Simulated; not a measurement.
# YTlO2 (R-3m): single point with PBE+d3bjatm

Aim: the single point of YTlO2 with PBE+d3bjatm.

Program: an electronic-structure code. These are calculated values, not measurements. Logs are shortened: lines on timing, memory, paths and dates and some standing lists are left out, and cuts for length are marked.

**1. The undisturbed crystal**

The structure is trigonal, space group R-3m (No. 166). Conventional cell: a = 3.512 Å, b = 3.512 Å, c = 19.502 Å, α = 90.00°, β = 90.00°, γ = 120.00°. Tl (site symmetry -3m) is surrounded by 6 O at 2.94 Å. Y (site symmetry -3m) is surrounded by 6 O at 2.32 Å. O (site symmetry 3m) is surrounded by 3 Y at 2.32 Å.

The cell comes from a database or a generator and needn't be the stable form of this composition.

**2. Single point, PBE+d3bjatm, non-collinear spin, program default start, spin-orbit coupling (cell strained at random at fixed volume)**

File run.py:

```python
import json

import ase.io
import numpy as np
from ase.calculators.calculator import CalculationFailed, Calculator
from ase.stress import full_3x3_to_voigt_6_stress
from ase.units import GPa

import dft as az

class DftCalculator(Calculator):
    implemented_properties = ["energy", "free_energy", "forces", "stress", "magmom"]

    def calculate(self, atoms, properties, system_changes):
        super().calculate(atoms, properties, system_changes)
        structure = atoms.copy()
        structure.set_constraint()
        structure.set_momenta(None)
        structure.set_masses(None)
        outcome = (
            az.Crystal.from_ase(structure)
            .calculation()
            .basis(xc_grid=2)
            .kpoints(7, 7, 7)
            .functional("pbe", dispersion="d3bjatm")
            .pseudopotentials(kind="paw_fr")
            .spin("noncollinear", soc=True)
            .scf(tolerance=2e-10)
            .occupations(method="cold", width=0.025)
            .forces()
            .stress()
            .run(threads=2)
        )
        if not outcome.report["converged"]:
            raise CalculationFailed("SCF not converged")
        report = outcome.report
        self.results = {
            "free_energy": report["lagrangian_ev"],
            "energy": report["lagrangian_ev"],
            "forces": np.array(report["forces_ev_ang"]),
            "stress": -GPa * full_3x3_to_voigt_6_stress(report["stress_gpa"]),
            "magmom": report["magnetization_mub"],
        }

np.set_printoptions(precision=5, suppress=True, linewidth=110)
atoms = ase.io.read("POSCAR", format="vasp")
atoms.calc = DftCalculator()
print(f"free energy {atoms.get_potential_energy():.6f} eV")
print("forces (eV/A)", atoms.get_forces(), sep="\n")
print("stress (GPa, Voigt, tension positive)", atoms.get_stress() / GPa, sep="\n")
print(f"moment {atoms.get_magnetic_moment():.4f} muB")
```

File POSCAR:

```
YTlO2
1.0
    1.6572570000      0.9586700000      6.5763750000
   -1.8376150000      0.8991680000      6.6343830000
   -0.1417090000     -2.0766320000      6.6395070000
Tl Y O
1 1 2
Direct
    0.0000000000      0.0000000000      0.0000000000
    0.5000000000      0.5000000000      0.5000000000
    0.2243170000      0.2243170000      0.2243170000
    0.7756830000      0.7756830000      0.7756830000
```

Potentials or basis: built-in PAW.

The run is started by

```sh
$ python run.py
```

The log of the run:

```text
DeckWarning: basis.ecutwfc = 420 eV, auto-derived from the records' recommended cutoffs: set by Tl (normal level)
PlacementWarning: RAYON_NUM_THREADS=2 ignored (pool sized by the plan → 2); use plan(threads=…)
free energy -16469.428359 eV
forces (eV/A)
[[ 0.       0.       0.     ]
 [ 0.       0.       0.     ]
 [ 0.15319  0.13073 -0.19312]
 [-0.15319 -0.13073  0.19312]]
stress (GPa, Voigt, tension positive)
[ 2.18195  1.45897  4.08889 -0.97485 -1.24256  1.93498]
moment 0.0000 muB
```

engine_input.yaml:

```text
crystal:
  lattice:
    - [1.657257, 0.95867, 6.576375]
    - [-1.837615, 0.899168, 6.634383]
    - [-0.141709, -2.076632, 6.639507]
  atoms:
    - { symbol: Tl, position: [0.0, 0.0, 0.0] }
    - { symbol: "Y", position: [0.5, 0.5, 0.5] }
    - { symbol: O, position: [0.22431700000000002, 0.224317, 0.22431700000000002] }
    - { symbol: O, position: [0.775683, 0.775683, 0.775683] }
basis:
  xc_grid: 2
kpoints:
  mp_grid:
    grid: [7, 7, 7]
hamiltonian:
  xc: pbe
  dispersion: d3bjatm
  pseudopotentials:
    kind: paw_fr
magnetization:
  noncollinear: true
  spin_orbit: true
scf:
  convergence:
    dr2_threshold: 2.0e-10
  occupations:
    method: cold
    width: 0.025
output:
  forces: true
  stress: true
```

It took 38 s on 2 threads of Arm Neoverse V2, shared host; peak memory 1.1 GiB.

Results:

* Free energy: -16469.4284 eV
* Pressure: -2.6 GPa
* Largest force: 0.279 eV/Å
* Band gap on the k mesh: 1.53 eV
* Net moment: 0.00 μB per cell
* Absolute moment: 0.00 μB per cell

Forces in eV/Å, atoms in the order of the input:
```
Tl   0.000  0.000  0.000
Y    0.000  0.000  0.000
O    0.153  0.131 -0.193
O   -0.153 -0.131  0.193
```

Stress tensor (GPa, compression positive):
```
-2.18 -1.93  1.24
-1.93 -1.46  0.97
 1.24  0.97 -4.09
```

Moments on the atoms (μB; x, y, z):
```
Tl  0.00 0.00 0.00
Y   0.00 0.00 0.00
O   0.00 0.00 0.00
O   0.00 0.00 0.00
```

A k mesh can miss the band edges.
